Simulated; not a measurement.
# Ga2SnSe2: what a guessed cell relaxes into, part 2 of 3

The task: take a trial cell of Ga2SnSe2 to zero force and stress.

DFT PBE, scalar-relativistic, plane waves, PAW. The steps go on from the part before.

## 4. Final relaxation

The end of the coarse run is made exact in the group found at a tolerance of 0.06 Å and reduced to its primitive cell.

Contents of input.yaml:

```yaml
crystal:
  lattice:
    - [-2.2888608431, 2.2888608431, 6.1188711724]
    - [2.2888608431, -2.2888608431, 6.1188711724]
    - [2.2888608431, 2.2888608431, -6.1188711724]
  atoms:
    - { symbol: Ga, position: [0.75, 0.25, 0.5] }
    - { symbol: Ga, position: [0.25, 0.75, 0.5] }
    - { symbol: Sn, position: [0.0, 0.0, 0.0] }
    - { symbol: Se, position: [0.3628323557, 0.3628323557, 0.0] }
    - { symbol: Se, position: [0.6371676443, 0.6371676443, 0.0] }
basis:
  ecutwfc: 420
kpoints:
  mp_grid: { grid: [12, 12, 12] }
hamiltonian:
  xc: pbe
scf:
  occupations: { method: gaussian, width: 0.1 }
output:
  forces: true
  stress: true
  eigenvalues: true
relax:
  adjacent_minimum: "off"
  f_tol: 0.01
  max_steps: 80
  cell: { stress_tol: 0.05 }
```

Run with:

```sh
dft run input.yaml --threads 1 --pin off --max-ram 2560MiB --backend cpu --events-out ev --progress --plain --runs-dir out
```

Output:

```text
Warning: RAYON_NUM_THREADS=1 ignored (pool sized by the plan → 1); use --threads N
basis.fft_grid_basis auto: the FFT boxes are laid along the combinations [[1, 0, 1], [0, 1, 1], [0, 0, 1]] of the cell's own vectors, 4.578, 4.578 and 6.922 Å long. The dense box has 32×32×48 points. Along the cell's own vectors, as sized, it would have 48×48×48, 2.25 times as many. Of the 16 symmetry operations that the crystal satisfies within crystal.symmetry.tolerance (time reversal apart; of a slab, those that keep its plane) the dense box along the cell's own vectors carries 16, and the one as laid loses 12 of those. basis.fft_grid_basis: typed keeps the cell's own vectors: state it where this run's energies or levels are differenced outside the engine with another run's, or held beside a run that keeps those vectors.
Engine: dft, x86_64-unknown-linux-gnu
Pseudopotentials: kind: paw
Pseudopotential: Ga, paw, valence charge 13, recommended cutoff 420 eV (normal), Ga.paw
Pseudopotential: Sn, paw, valence charge 14, recommended cutoff 420 eV (normal), Sn.paw
Pseudopotential: Se, paw, valence charge 16, recommended cutoff 420 eV (normal), Se.paw
Functional definition: PBE
  parameter kappa = 0.804
  parameter beta = 0.06672455060314922
  exchange = pbe_x(kappa = kappa, mu = beta*pi^2/3)
  correlation = pbe_c(beta = beta)
Crystal: 5 atoms, lattice volume = 128.224 Å³
Basis set: ecut = 420 eV, 2501 PW (Γ), FFT grids on a1+a3, a2+a3, a3, exchange–correlation on 64×64×96 points (8 copies of the dense FFT grid, shifted against one another)
Bands: 44, of which v1, the nominal top of the filled ones, is band 36 counted from 1 (35 counted from 0)
Symmetry: 16 space group operations
Space group: I4/mmm (ITA 139), of the structure as read, at distance tolerance 5.0e-5 Å
k-points: 163 of 1728
Non-local potential: Ga, projectors of the file, l = 0: 2, l = 1: 2, l = 2: 3, l = 3: 1
Non-local potential: Sn, projectors of the file, l = 0: 2, l = 1: 2, l = 2: 2, l = 3: 2
Non-local potential: Se, projectors of the file, l = 0: 2, l = 1: 2, l = 2: 3, l = 3: 1
PAW form: soft (Blöchl's): semilocal exchange-correlation on the pseudo side does not see the compensation charge
PAW one-centre angular grid: Ga, 590 points (default); XC on 64 Gauss nodes
PAW one-centre angular grid: Sn, 590 points (default); XC on 64 Gauss nodes
PAW one-centre angular grid: Se, 590 points (default); XC on 64 Gauss nodes
Initial density: superposition of atomic densities (neutral atoms: chi_scale 0, normalization atom), corrected by the library's trained network
Initial wavefunctions: pseudopotential atomic-orbital guess
Functional: x = pbe(κ = 0.804, μ = 0.2195149727645171), c = pbe(β = 0.06672455060314922)
SCF iter   1: F=—  HF=-24528.225970 eV  |F-HF|=—  |Δ(HF+E_count)|=         —  Δρ=2.22e-3  dr2=1.39e-2  ethr=1.77e-3  ⟨swp⟩=7.2  Hψ=27925  notcnv=0
preconditioner: auto → Kerker (q_TF=auto, 2.478 Å⁻¹)  [metal: Δε(μ)=0.007 eV  Ē_g=15.189 eV  σ=0.100 eV  W_gap=0.04  n_scr=32 (ndim 8)  ℏωp=23.6 eV  f_vac=0.000  D(μ)=3.00/eV (n_scr^D=16)]
SCF iter   2: F=—  HF=-24528.222972 eV  |F-HF|=—  |Δ(HF+E_count)|=   3.00e-3  Δρ=1.52e-3  dr2=6.12e-3  ethr=1.93e-5  ⟨swp⟩=2.1  Hψ=14079  notcnv=0  defer=1
SCF iter   3: F=—  HF=-24528.222897 eV  |F-HF|=—  |Δ(HF+E_count)|=   7.53e-5  Δρ=9.57e-4  dr2=1.16e-3  ethr=8.50e-6  ⟨swp⟩=2.0  Hψ=10333  notcnv=0  defer=1
SCF iter   4: F=—  HF=-24528.221843 eV  |F-HF|=—  |Δ(HF+E_count)|=   1.05e-3  Δρ=3.70e-4  dr2=1.83e-4  ethr=1.60e-6  ⟨swp⟩=2.0  Hψ=12475  notcnv=0  defer=1
SCF iter   5: F=—  HF=-24528.221824 eV  |F-HF|=—  |Δ(HF+E_count)|=   1.90e-5  Δρ=1.29e-4  dr2=5.22e-5  ethr=2.54e-7  ⟨swp⟩=2.0  Hψ=11291  notcnv=0  defer=1
SCF iter   6: F=—  HF=-24528.221816 eV  |F-HF|=—  |Δ(HF+E_count)|=   7.94e-6  Δρ=8.86e-5  dr2=9.70e-6  ethr=7.25e-8  ⟨swp⟩=2.1  Hψ=10228  notcnv=0  defer=1
SCF iter   7: F=—  HF=-24528.221814 eV  |F-HF|=—  |Δ(HF+E_count)|=   2.20e-6  Δρ=2.31e-5  dr2=1.03e-6  ethr=1.35e-8  ⟨swp⟩=2.0  Hψ=10281  notcnv=0  defer=1
SCF iter   8: F=—  HF=-24528.221814 eV  |F-HF|=—  |Δ(HF+E_count)|=   1.08e-7  Δρ=1.87e-5  dr2=3.21e-7  ethr=1.43e-9  ⟨swp⟩=2.0  Hψ=12744  notcnv=0  defer=1
SCF iter   9: F=-24528.221814 eV  HF=-24528.221814 eV  |F-HF|=1.15e-9  |Δ(HF+E_count)|=   1.19e-7  Δρ=3.07e-6  dr2=1.63e-8  ethr=1.39e-10  ⟨swp⟩=8.5  Hψ=29932  notcnv=0
SCF 1 converged in 9 iterations: F = -24528.221814 eV  dr2 = 1.63e-8
relax step   1: F+E_penalty+E_count = -24528.22181409 eV  Δ(F+E_penalty+E_count) = +0.000e0 eV  max|allowed force component| = 6.351e-2 eV/Å  Δτ_max = 0.0000 Å  P = +0.236 GPa  Ω = 128.224 Å³  (9 SCF iters, dr2 threshold 1.00e-7 eV, accepted)
Crystal: 5 atoms, lattice volume = 128.591 Å³
Initial density: handed on by an earlier stage of this run
Initial wavefunctions: those handed on with the density
iter 1 solved again at ethr=1.08e-6 eV; its pass at ethr=3.10e-3 eV (dr2=7.78e-4 eV) is discarded
SCF iter   1: F=—  HF=-24528.227042 eV  |F-HF|=—  |Δ(HF+E_count)|=         —  Δρ=7.98e-4  dr2=7.74e-4  ethr=1.08e-6  ⟨swp⟩=2.5  Hψ=33847  notcnv=0
preconditioner: auto → Kerker (q_TF=auto, 2.477 Å⁻¹)  [metal: Δε(μ)=0.004 eV  Ē_g=15.169 eV  σ=0.100 eV  W_gap=0.02  n_scr=32 (ndim 8)  ℏωp=23.6 eV  f_vac=0.000  D(μ)=2.89/eV (n_scr^D=14)]
SCF iter   2: F=—  HF=-24528.226869 eV  |F-HF|=—  |Δ(HF+E_count)|=   1.73e-4  Δρ=4.15e-4  dr2=2.13e-4  ethr=1.07e-6  ⟨swp⟩=1.8  Hψ=7494  notcnv=0
SCF iter   3: F=—  HF=-24528.226815 eV  |F-HF|=—  |Δ(HF+E_count)|=   5.32e-5  Δρ=6.76e-5  dr2=7.50e-6  ethr=2.95e-7  ⟨swp⟩=2.0  Hψ=12404  notcnv=0
SCF iter   4: F=—  HF=-24528.226817 eV  |F-HF|=—  |Δ(HF+E_count)|=   1.96e-6  Δρ=4.35e-5  dr2=3.20e-6  ethr=1.04e-8  ⟨swp⟩=2.0  Hψ=11326  notcnv=0
SCF iter   5: F=—  HF=-24528.226816 eV  |F-HF|=—  |Δ(HF+E_count)|=   8.37e-7  Δρ=1.27e-5  dr2=5.28e-7  ethr=4.45e-9  ⟨swp⟩=2.0  Hψ=10557  notcnv=0
SCF iter   6: F=-24528.226816 eV  HF=-24528.226817 eV  |F-HF|=1.20e-7  |Δ(HF+E_count)|=   1.01e-7  Δρ=6.48e-6  dr2=1.20e-7  ethr=6.94e-10  ⟨swp⟩=5.1  Hψ=29688  notcnv=0
SCF 2 converged in 6 iterations: F = -24528.226816 eV  dr2 = 1.20e-7
relax step   2: F+E_penalty+E_count = -24528.22681644 eV  Δ(F+E_penalty+E_count) = -5.002e-3 eV  max|allowed force component| = 4.868e-2 eV/Å  Δτ_max = 0.0110 Å  P = +0.116 GPa  Ω = 128.591 Å³  energy of the carried Pulay correction = -5.335e-5 eV  (6 SCF iters, dr2 threshold 5.00e-7 eV, accepted)
Crystal: 5 atoms, lattice volume = 127.480 Å³
Basis set: ecut = 420 eV, 2477 PW (Γ), FFT grids on a1+a3, a2+a3, a3, exchange–correlation on 64×64×96 points (8 copies of the dense FFT grid, shifted against one another)
iter 1 solved again at ethr=9.15e-5 eV; its pass at ethr=3.10e-3 eV (dr2=6.59e-2 eV) is discarded
SCF iter   1: F=—  HF=-24528.259788 eV  |F-HF|=—  |Δ(HF+E_count)|=         —  Δρ=6.26e-3  dr2=6.91e-2  ethr=9.15e-5  ⟨swp⟩=2.0  Hψ=38589  notcnv=0
preconditioner: auto → Kerker (q_TF=auto, 2.481 Å⁻¹)  [metal: Δε(μ)=0.015 eV  Ē_g=15.141 eV  σ=0.100 eV  W_gap=0.08  n_scr=32 (ndim 8)  ℏωp=23.7 eV  f_vac=0.000  D(μ)=2.26/eV (n_scr^D=10)]
SCF iter   2: F=—  HF=-24528.246245 eV  |F-HF|=—  |Δ(HF+E_count)|=   1.35e-2  Δρ=3.34e-3  dr2=2.27e-2  ethr=9.15e-5  ⟨swp⟩=2.0  Hψ=8772  notcnv=0
SCF iter   3: F=—  HF=-24528.241829 eV  |F-HF|=—  |Δ(HF+E_count)|=   4.42e-3  Δρ=7.11e-4  dr2=6.14e-4  ethr=3.16e-5  ⟨swp⟩=2.0  Hψ=13608  notcnv=0
SCF iter   4: F=—  HF=-24528.241774 eV  |F-HF|=—  |Δ(HF+E_count)|=   5.52e-5  Δρ=3.76e-4  dr2=1.47e-4  ethr=8.53e-7  ⟨swp⟩=2.0  Hψ=10773  notcnv=0
SCF iter   5: F=—  HF=-24528.241737 eV  |F-HF|=—  |Δ(HF+E_count)|=   3.71e-5  Δρ=1.09e-4  dr2=4.16e-5  ethr=2.05e-7  ⟨swp⟩=2.0  Hψ=10174  notcnv=0
SCF iter   6: F=—  HF=-24528.241737 eV  |F-HF|=—  |Δ(HF+E_count)|=   2.47e-7  Δρ=3.68e-5  dr2=3.46e-6  ethr=5.77e-8  ⟨swp⟩=2.0  Hψ=8245  notcnv=0
SCF iter   7: F=-24528.241737 eV  HF=-24528.241737 eV  |F-HF|=2.23e-7  |Δ(HF+E_count)|=   8.71e-7  Δρ=1.02e-5  dr2=1.91e-7  ethr=6.94e-10  ⟨swp⟩=7.3  Hψ=37712  notcnv=0
SCF 3 converged in 7 iterations: F = -24528.241737 eV  dr2 = 1.91e-7
relax step   3: F+E_penalty+E_count = -24528.24173726 eV  Δ(F+E_penalty+E_count) = -1.492e-2 eV  max|allowed force component| = 8.708e-3 eV/Å  Δτ_max = 0.0886 Å  P = +0.221 GPa  Ω = 127.480 Å³  energy of the carried Pulay correction = +1.088e-4 eV  (7 SCF iters, dr2 threshold 5.00e-7 eV, accepted)
[... from here on, the SCF cycles and remarks between the steps are left out ...]
relax step   4: F+E_penalty+E_count = -24528.24366021 eV  Δ(F+E_penalty+E_count) = -1.923e-3 eV  max|allowed force component| = 4.186e-2 eV/Å  Δτ_max = 0.0157 Å  P = -0.061 GPa  Ω = 128.567 Å³  energy of the carried Pulay correction = -4.989e-5 eV  (7 SCF iters, dr2 threshold 2.94e-7 eV, accepted)
relax step   5: F+E_penalty+E_count = -24528.26403387 eV  Δ(F+E_penalty+E_count) = -2.037e-2 eV  max|allowed force component| = 1.220e-1 eV/Å  Δτ_max = 0.0758 Å  P = -0.325 GPa  Ω = 128.606 Å³  energy of the carried Pulay correction = -5.553e-5 eV  (8 SCF iters, dr2 threshold 1.10e-7 eV, accepted)
relax step   6: F+E_penalty+E_count = -24528.47230922 eV  Δ(F+E_penalty+E_count) = -2.083e-1 eV  max|allowed force component| = 2.839e-1 eV/Å  Δτ_max = 0.1501 Å  P = -0.552 GPa  Ω = 125.565 Å³  energy of the carried Pulay correction = +3.915e-4 eV  (9 SCF iters, dr2 threshold 5.00e-7 eV, accepted)
relax step   7: F+E_penalty+E_count = -24528.71284523 eV  Δ(F+E_penalty+E_count) = -2.405e-1 eV  max|allowed force component| = 1.596e-1 eV/Å  Δτ_max = 0.1331 Å  P = -0.256 GPa  Ω = 120.822 Å³  energy of the carried Pulay correction = +1.110e-3 eV  (9 SCF iters, dr2 threshold 5.00e-7 eV, accepted)
relax step   8: F+E_penalty+E_count = -24528.76743141 eV  Δ(F+E_penalty+E_count) = -5.459e-2 eV  max|allowed force component| = 1.396e-1 eV/Å  Δτ_max = 0.0102 Å  P = +0.950 GPa  Ω = 114.940 Å³  energy of the carried Pulay correction = +2.041e-3 eV  (8 SCF iters, dr2 threshold 5.00e-7 eV, accepted)
relax step   9: F+E_penalty+E_count = -24528.78201076 eV  Δ(F+E_penalty+E_count) = -1.458e-2 eV  max|allowed force component| = 3.374e-2 eV/Å  Δτ_max = 0.0232 Å  P = +0.017 GPa  Ω = 117.372 Å³  energy of the carried Pulay correction = +1.651e-3 eV  (8 SCF iters, dr2 threshold 5.00e-7 eV, accepted)
relax step  10: F+E_penalty+E_count = -24528.78354658 eV  Δ(F+E_penalty+E_count) = -1.536e-3 eV  max|allowed force component| = 7.072e-3 eV/Å  Δτ_max = 0.0063 Å  P = +0.064 GPa  Ω = 117.646 Å³  energy of the carried Pulay correction = +1.607e-3 eV  (6 SCF iters, dr2 threshold 3.29e-7 eV, accepted)
relax step  11: F+E_penalty+E_count = -24528.78355980 eV  Δ(F+E_penalty+E_count) = -1.323e-5 eV  max|allowed force component| = 2.144e-3 eV/Å  Δτ_max = 0.0018 Å  P = -0.009 GPa  Ω = 117.835 Å³  energy of the carried Pulay correction = +1.577e-3 eV  (6 SCF iters, dr2 threshold 1.25e-8 eV, accepted)
relax step  12: F+E_penalty+E_count = -24528.83653491 eV  Δ(F+E_penalty+E_count) = -5.298e-2 eV  max|allowed force component| = 1.243e-3 eV/Å  Δτ_max = 0.0000 Å  P = +0.667 GPa  Ω = 117.835 Å³  stress off target by 1.92e0 GPa  SCF on the basis re-selected at this cell (its energy is not comparable with the rows above)  (10 SCF iters)
relax step  13: F+E_penalty+E_count = -24528.85206071 eV  Δ(F+E_penalty+E_count) = -1.553e-2 eV  max|allowed force component| = 2.205e-3 eV/Å  Δτ_max = 0.0035 Å  P = +0.255 GPa  Ω = 118.465 Å³  energy of the carried Pulay correction = -1.102e-4 eV  (6 SCF iters, dr2 threshold 5.00e-7 eV, accepted)
relax step  14: F+E_penalty+E_count = -24528.85550548 eV  Δ(F+E_penalty+E_count) = -3.445e-3 eV  max|allowed force component| = 4.286e-3 eV/Å  Δτ_max = 0.0030 Å  P = -0.015 GPa  Ω = 118.789 Å³  energy of the carried Pulay correction = -1.676e-4 eV  (5 SCF iters, dr2 threshold 5.00e-7 eV, accepted)
relax step  15: F+E_penalty+E_count = -24528.85576236 eV  Δ(F+E_penalty+E_count) = -2.569e-4 eV  max|allowed force component| = 2.122e-3 eV/Å  Δτ_max = 0.0019 Å  P = -0.019 GPa  Ω = 118.648 Å³  energy of the carried Pulay correction = -1.453e-4 eV  (5 SCF iters, dr2 threshold 1.87e-8 eV, accepted)
iter 1 solved again at ethr=9.16e-8 eV; its pass at ethr=3.10e-3 eV (dr2=6.59e-5 eV) is discarded
SCF iter   1: F=—  HF=-24528.853314 eV  |F-HF|=—  |Δ(HF+E_count)|=         —  Δρ=4.74e-4  dr2=5.88e-6  ethr=9.16e-8  ⟨swp⟩=3.3  Hψ=44638  notcnv=0
preconditioner: auto → LDOS  [metal: Δε(μ)=0.003 eV  Ē_g=15.349 eV  σ=0.100 eV  W_gap=0.01  n_scr=34 (ndim 8)  ℏωp=24.6 eV  f_vac=0.012  D(μ)=1.75/eV (n_scr^D=4)  β→1.0]
SCF iter   2: F=—  HF=-24528.855910 eV  |F-HF|=—  |Δ(HF+E_count)|=   2.60e-3  Δρ=1.41e-5  dr2=3.41e-7  ethr=8.16e-9  ⟨swp⟩=2.0  Hψ=8841  notcnv=0
SCF iter   3: F=—  HF=-24528.855910 eV  |F-HF|=—  |Δ(HF+E_count)|=   1.02e-9  Δρ=9.14e-6  dr2=9.40e-8  ethr=4.73e-10  ⟨swp⟩=2.0  Hψ=10603  notcnv=0
SCF iter   4: F=—  HF=-24528.855910 eV  |F-HF|=—  |Δ(HF+E_count)|=   6.24e-8  Δρ=1.78e-6  dr2=4.32e-9  ethr=1.31e-10  ⟨swp⟩=2.0  Hψ=10583  notcnv=0
SCF iter   5: F=—  HF=-24528.855910 eV  |F-HF|=—  |Δ(HF+E_count)|=  4.37e-10  Δρ=3.28e-7  dr2=1.13e-10  ethr=6.00e-12  ⟨swp⟩=2.0  Hψ=10607  notcnv=0
SCF iter   6: F=-24528.855910 eV  HF=-24528.855910 eV  |F-HF|=3.27e-11  |Δ(HF+E_count)|=  2.69e-10  Δρ=1.41e-7  dr2=3.86e-11  ethr=1.00e-12  ⟨swp⟩=4.3  Hψ=25760  notcnv=0
SCF 16 converged in 6 iterations: F = -24528.855910 eV  dr2 = 3.86e-11
relax step  16: F+E_penalty+E_count = -24528.85590952 eV  Δ(F+E_penalty+E_count) = -1.472e-4 eV  max|allowed force component| = 2.155e-3 eV/Å  Δτ_max = 0.0000 Å  P = -0.020 GPa  Ω = 118.648 Å³  stress off target by 3.24e-2 GPa  SCF on the basis re-selected at this cell (its energy is not comparable with the rows above)  (6 SCF iters)
basis re-selected at this cell: Δ(F+E_penalty+E_count) = -1.472e-4 eV, ΔP = -0.000 GPa vs the last step (what re-selecting the basis moved, of the pressure what is left beyond the Pulay correction that the steps carried, after the strain that the cell walked since its last selection, with what the two solves' SCF thresholds leave and, on support functions, any second-order correction that the steps lacked; it is no measure of the basis error at this ecutwfc). This SCF's stress stands 3.24e-2 GPa from its target on what of the cell is left free (relax.cell.stress_tol is 5.00e-2 GPa) and its largest allowed force component is 2.15e-3 eV/Å (relax.f_tol is 1.00e-2 eV/Å): within both
SCF converged after 6 iterations
Free energy (F): -24528.855910 eV
Harris-Foulkes:  -24528.855910 eV  (|F-HF|=3.27e-11)
Internal energy: -24528.847181 eV  (E = F + TS)
E sigma→0 (E₀):  -24528.851545 eV
Entropy (-TS):   -0.008729 eV (-1.746 meV/atom)
Fermi energy:    8.830997 eV
--- Per-component energies (eV) ---
  E_band       = -942.113629
  E_kinetic    = 647.824350
  E_local      = -9378.500183  (includes V_loc(G=0)·N_el)
  E_nonlocal   = -380.346731
  E_hartree    = 4648.363781
  E_xc         = -729.658329
  E_vxc        = -407.822199  (∫ρ·V_xc dr)
  E_paw        = -11924.494873  (= ΣΔE_a)
  E_vpaw       = -719.994898  (= ΣTr[D̂ρ^β])
  E_aug_tail   = -0.001332  (compensation charges beyond the density's cutoff)
  E_ewald      = -7412.033864
  E_smearing   = -0.008729  (= −TS)
  E_closure    = -0.000000  (closes the sum)
  Σ components = -24528.855910   (vs F -24528.855910, Δ=0.00e0)
--- Forces (eV/Å), atoms counted from 1 ---
  atom   1  Ga     0.00000000     0.00000000     0.00000000
  atom   2  Ga     0.00000000     0.00000000     0.00000000
  atom   3  Sn     0.00000000     0.00000000     0.00000000
  atom   4  Se    -0.00000000     0.00000000    -0.00215486
  atom   5  Se    -0.00000000    -0.00000000     0.00215486
  max |Σ_I F_I| component: 3.12e-17 eV/Å
--- Stress (GPa, compression-positive) ---
       -0.032351      -0.000000       0.000000
       -0.000000      -0.032351       0.000000
        0.000000       0.000000       0.006087
  P = ⅓ Tr σ = -0.0195 GPa (-0.195 kbar)
--- Band table (eV; the first three rows and the last of 163) ---
  k-point 0: bands = ["-38.8113", "-38.8080", "-38.7921", "-38.7921", "-38.7913", "-38.7913", "-38.7355", "-38.7355", "-38.7354", "-38.7353", "-12.8148", "-12.8119", "-12.7909", "-12.7909", "-12.7727", "-6.1863", "-6.0830", "-6.0505", "-5.9611", "-5.9611", "-5.8144", "-5.8144", "-5.8008", "-5.7298", "-5.6029", "-4.8636", "-3.8215", "-0.0411", "2.8374", "6.2569", "6.6256", "6.6256", "7.1564", "7.1564", "7.8416", "8.8702", "9.0306", "10.4624", "10.4624", "12.3771", "13.0047", "13.0047", "13.1982", "14.6772"]
  k-point 1: bands = ["-38.8113", "-38.8080", "-38.7921", "-38.7921", "-38.7913", "-38.7913", "-38.7355", "-38.7354", "-38.7354", "-38.7353", "-12.8134", "-12.8085", "-12.7920", "-12.7916", "-12.7743", "-6.1704", "-6.0688", "-6.0390", "-5.9658", "-5.9506", "-5.8294", "-5.8134", "-5.8077", "-5.7384", "-5.6252", "-4.7896", "-3.7713", "0.0903", "2.6438", "6.3172", "6.3552", "6.5163", "6.5963", "6.6798", "8.0284", "8.9304", "9.6655", "10.1572", "11.1562", "12.5510", "12.5741", "12.7422", "13.5180", "14.8474"]
  k-point 2: bands = ["-38.8113", "-38.8080", "-38.7921", "-38.7921", "-38.7913", "-38.7913", "-38.7354", "-38.7354", "-38.7354", "-38.7353", "-12.8096", "-12.7993", "-12.7945", "-12.7935", "-12.7790", "-6.1369", "-6.0296", "-5.9991", "-5.9772", "-5.9214", "-5.8689", "-5.8345", "-5.8106", "-5.7617", "-5.6782", "-4.5825", "-3.6369", "0.4853", "2.2537", "5.5176", "5.7439", "5.8122", "6.4465", "6.7464", "8.2402", "8.6517", "9.2791", "11.1160", "11.7034", "11.8889", "12.8650", "13.5257", "13.5572", "14.2427"]
  k-point 162: bands = ["-38.8113", "-38.8080", "-38.7921", "-38.7921", "-38.7913", "-38.7913", "-38.7355", "-38.7355", "-38.7354", "-38.7353", "-12.8148", "-12.8119", "-12.7909", "-12.7909", "-12.7727", "-6.1863", "-6.0858", "-6.0486", "-5.9611", "-5.9611", "-5.8144", "-5.8144", "-5.8008", "-5.7298", "-5.6029", "-4.7030", "-4.1090", "0.7138", "1.9770", "5.7464", "6.3386", "6.3386", "7.7866", "7.7866", "8.4637", "8.8482", "9.6959", "9.6959", "10.7377", "11.3573", "13.0530", "13.6585", "13.6585", "13.7572"]
--- Relaxed structure (14 steps of the walk, 14 accepted, 2 SCFs on fresh bases) ---
  F+E_penalty+E_count = -24528.85590952 eV   max|allowed force component| = 2.155e-3 eV/Å   (the final SCF, on the basis selected at the relaxed cell)
  cell:  # Å, volume = 118.6476 Å³
    - [-1.9478045756193725, 1.9478045756193725, 7.818225595480618]
    - [1.9478045756193725, -1.9478045756193725, 7.818225595480618]
    - [1.9478045756193725, 1.9478045756193725, -7.818225595480618]
  atoms:
    - { symbol: Ga, position: [0.7500000000000001, 0.25, 0.5000000000000001] }
    - { symbol: Ga, position: [0.25, 0.7500000000000001, 0.5000000000000001] }
    - { symbol: Sn, position: [1.8427749622691593e-19, 1.8427749622691624e-19, 5.5449318577921e-34] }
    - { symbol: Se, position: [0.3988380757682421, 0.3988380757682421, -6.095789492526001e-34] }
    - { symbol: Se, position: [0.6011619242317577, 0.6011619242317577, -7.81671034813748e-34] }
```

It took 31 min on 1 thread of AMD EPYC (Zen 3), shared host; peak memory 0.91 GiB.

Step by step:

```
step  E - E(step 1) (eV/cell)  largest force component (eV/Å)  pressure (GPa)  volume (Å³)
   1                   0.0000                          0.0635            0.24       128.22
   2                  -0.0050                          0.0487            0.12       128.59
   3                  -0.0199                          0.0087            0.22       127.48
   4                  -0.0218                          0.0419           -0.06       128.57
   5                  -0.0422                          0.1220           -0.32       128.61
   6                  -0.2505                          0.2839           -0.55       125.56
   7                  -0.4910                          0.1596           -0.26       120.82
   8                  -0.5456                          0.1396            0.95       114.94
   9                  -0.5602                          0.0337            0.02       117.37
  10                  -0.5617                          0.0071            0.06       117.65
  11                  -0.5617                          0.0021           -0.01       117.84
  12                  -0.6147                          0.0012            0.67       117.84
  13                  -0.6302                          0.0022            0.26       118.47
  14                  -0.6337                          0.0043           -0.01       118.79
  15                  -0.6339                          0.0021           -0.02       118.65
  16                  -0.6341                          0.0022           -0.02       118.65
```

Step 1 is the start. Steps 12, 16 each repeat the geometry before them on a plane-wave basis chosen anew, so the energy can jump there without any move.

Lengths and angles in the start's conventional setting:

|  | before | after | change |
| --- | --- | --- | --- |
| a (Å) | 4.578 | 3.896 | -14.9 % |
| b (Å) | 4.578 | 3.896 | -14.9 % |
| c (Å) | 12.238 | 15.636 | +27.8 % |
| volume (Å³/atom) | 25.64 | 23.73 | -7.5 % |
| shortest distance (Å) | 2.673 | 2.755 | +3.0 % |
| space group (0.01 Å) | I4/mmm | I4/mmm | same |

Forces and stress were held to the start's 16 operations: a distortion of lower symmetry was not tested.

(Part 2 of 3 ends here.)
